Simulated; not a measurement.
## Molecular dynamics of CsAgN₂O₆

Input file:

```yaml
accuracy: low
crystal:
  lattice:
    - [10.4193, -2.85141, 0.0]
    - [10.4193, 2.85141, 0.0]
    - [-0.306727, 0.0, 5.385032]
  atoms:
    - { symbol: Cs, position: [0.5901, 0.5901, 0.2686] }
    - { symbol: Cs, position: [0.4099, 0.4099, 0.7314] }
    - { symbol: Ag, position: [0.18055, 0.18055, 0.8113] }
    - { symbol: Ag, position: [0.81945, 0.81945, 0.1887] }
    - { symbol: "N", position: [0.0393, 0.0393, 0.7576] }
    - { symbol: "N", position: [0.9607, 0.9607, 0.2424] }
    - { symbol: "N", position: [0.2411, 0.2411, 0.3217] }
    - { symbol: "N", position: [0.7589, 0.7589, 0.6783] }
    - { symbol: O, position: [0.9781, 0.9781, 0.7449] }
    - { symbol: O, position: [0.0219, 0.0219, 0.2551] }
    - { symbol: O, position: [0.2644, 0.8786, 0.7686] }
    - { symbol: O, position: [0.1214, 0.7356, 0.2314] }
    - { symbol: O, position: [0.7356, 0.1214, 0.2314] }
    - { symbol: O, position: [0.8786, 0.2644, 0.7686] }
    - { symbol: O, position: [0.2642, 0.2642, 0.5329] }
    - { symbol: O, position: [0.7358, 0.7358, 0.4671] }
    - { symbol: O, position: [0.1805, 0.1805, 0.2764] }
    - { symbol: O, position: [0.8195, 0.8195, 0.7236] }
    - { symbol: O, position: [0.2778, 0.2778, 0.1476] }
    - { symbol: O, position: [0.7222, 0.7222, 0.8524] }
basis:
  ecutwfc: 420.0
kpoints:
  mp_grid: { grid: [2, 2, 2] }
hamiltonian:
  xc: pbe
  dispersion: d3bj
scf:
  occupations: { method: fermi_dirac, width: 0.05 }
  lower_state_search: "off"
md:
  timestep: 1
  n_steps: 170
  ensemble: nvt_langevin
  temperature: 1500.0
  initial_velocities: maxwell_boltzmann
  seed: 902225
  friction: 0.02
```

Launched with:

```bash
$ dft run input.yaml --threads 2 --pin off --max-ram 5120MiB --backend cpu --events-out ev --progress --plain --runs-dir out
```

It starts from an unrelaxed structure (largest force component 3.22 eV/Å).

Output, in part (step lines):

```
md step     0: t =     0.00 fs  T =  1425.0 K  F+E_penalty+E_count = -34853.04761787 eV  E_kin = 3.683910 eV  (10 SCF iters)
md step     1: t =     1.00 fs  T =  1342.1 K  F+E_penalty+E_count = -34852.87802317 eV  E_kin = 3.469626 eV  (10 SCF iters)
md step     2: t =     2.00 fs  T =  1324.6 K  F+E_penalty+E_count = -34852.62142488 eV  E_kin = 3.424480 eV  (10 SCF iters)
md step     3: t =     3.00 fs  T =  1324.0 K  F+E_penalty+E_count = -34852.31740543 eV  E_kin = 3.422757 eV  (10 SCF iters)
md step     4: t =     4.00 fs  T =  1251.8 K  F+E_penalty+E_count = -34852.01201752 eV  E_kin = 3.236202 eV  (10 SCF iters)
md step     5: t =     5.00 fs  T =  1224.1 K  F+E_penalty+E_count = -34851.75153977 eV  E_kin = 3.164513 eV  (8 SCF iters)
md step     6: t =     6.00 fs  T =  1215.5 K  F+E_penalty+E_count = -34851.56451117 eV  E_kin = 3.142423 eV  (8 SCF iters)
md step     7: t =     7.00 fs  T =  1231.3 K  F+E_penalty+E_count = -34851.45845688 eV  E_kin = 3.183213 eV  (8 SCF iters)
[... lines left out ...]
md step   170: t =   170.00 fs  T =  1252.0 K  F+E_penalty+E_count = -34850.21454762 eV  E_kin = 3.236730 eV  (10 SCF iters)
```

The steps, from the saved trajectory:

```json
{"time (fs)": "0", "T (K)": "1425", "potential energy less start (eV)": "0.000"}
{"time (fs)": "5", "T (K)": "1224", "potential energy less start (eV)": "1.296"}
{"time (fs)": "10", "T (K)": "1437", "potential energy less start (eV)": "1.585"}
{"time (fs)": "15", "T (K)": "1470", "potential energy less start (eV)": "1.279"}
{"time (fs)": "20", "T (K)": "1332", "potential energy less start (eV)": "1.499"}
{"time (fs)": "25", "T (K)": "1280", "potential energy less start (eV)": "1.471"}
{"time (fs)": "30", "T (K)": "1084", "potential energy less start (eV)": "1.928"}
{"time (fs)": "35", "T (K)": "1222", "potential energy less start (eV)": "1.802"}
{"time (fs)": "40", "T (K)": "1414", "potential energy less start (eV)": "1.973"}
{"time (fs)": "45", "T (K)": "961", "potential energy less start (eV)": "2.693"}
{"time (fs)": "50", "T (K)": "1106", "potential energy less start (eV)": "2.346"}
{"time (fs)": "55", "T (K)": "1185", "potential energy less start (eV)": "2.617"}
{"time (fs)": "60", "T (K)": "1155", "potential energy less start (eV)": "2.770"}
{"time (fs)": "65", "T (K)": "1406", "potential energy less start (eV)": "2.290"}
{"time (fs)": "70", "T (K)": "1558", "potential energy less start (eV)": "2.702"}
{"time (fs)": "75", "T (K)": "1563", "potential energy less start (eV)": "3.470"}
{"time (fs)": "80", "T (K)": "1498", "potential energy less start (eV)": "3.527"}
{"time (fs)": "85", "T (K)": "1447", "potential energy less start (eV)": "3.371"}
{"time (fs)": "90", "T (K)": "1682", "potential energy less start (eV)": "3.478"}
{"time (fs)": "95", "T (K)": "1530", "potential energy less start (eV)": "3.935"}
{"time (fs)": "100", "T (K)": "1400", "potential energy less start (eV)": "4.653"}
{"time (fs)": "105", "T (K)": "1947", "potential energy less start (eV)": "3.167"}
{"time (fs)": "110", "T (K)": "1759", "potential energy less start (eV)": "3.569"}
{"time (fs)": "115", "T (K)": "1668", "potential energy less start (eV)": "3.249"}
{"time (fs)": "120", "T (K)": "1561", "potential energy less start (eV)": "3.149"}
{"time (fs)": "125", "T (K)": "1462", "potential energy less start (eV)": "3.244"}
{"time (fs)": "130", "T (K)": "1625", "potential energy less start (eV)": "3.521"}
{"time (fs)": "135", "T (K)": "2122", "potential energy less start (eV)": "2.341"}
{"time (fs)": "140", "T (K)": "1836", "potential energy less start (eV)": "2.337"}
{"time (fs)": "145", "T (K)": "1573", "potential energy less start (eV)": "2.612"}
{"time (fs)": "150", "T (K)": "1226", "potential energy less start (eV)": "2.592"}
{"time (fs)": "155", "T (K)": "1275", "potential energy less start (eV)": "2.555"}
{"time (fs)": "160", "T (K)": "1356", "potential energy less start (eV)": "2.406"}
{"time (fs)": "165", "T (K)": "1234", "potential energy less start (eV)": "2.934"}
{"time (fs)": "170", "T (K)": "1252", "potential energy less start (eV)": "2.833"}
```

All steps were run. A run of 0.17 ps of so small a system gives no equilibrium averages. Limits of this set-up: coarse k mesh, low accuracy level.

Mean squared displacements from the first frame to the last, about the centre of mass: Cs 0.10 Å², Ag 0.07 Å², N 0.18 Å², O 0.45 Å².

Last frame:

```xyz
20
Lattice="10.4193 -2.8514 0.0000 10.4193 2.8514 0.0000 -0.3067 0.0000 5.3850" Properties=species:S:1:pos:R:3
Cs 11.887 0.513 1.534
Cs 7.949 0.064 3.894
Ag 3.585 0.100 4.341
Ag 16.815 -0.011 1.243
N 0.438 -0.322 3.686
N 19.837 0.233 0.838
N 4.877 0.183 1.690
N 15.347 0.180 3.999
O 20.313 -0.986 3.381
O 0.336 0.381 0.708
O 11.953 1.952 3.902
O 8.925 1.927 0.940
O 8.568 -1.716 0.801
O 11.007 -1.889 3.664
O 5.516 0.205 2.756
O 14.441 0.286 3.321
O 3.504 0.216 1.639
O 16.510 0.014 3.556
O 5.396 -0.008 0.606
O 15.057 0.037 5.218
```

The run took 18 min on 2 threads of Intel(R) Xeon(R) Platinum 8259CL CPU @ 2.50GHz (Skylake/Cascade Lake) (shared host), peak memory 1.1 GiB.
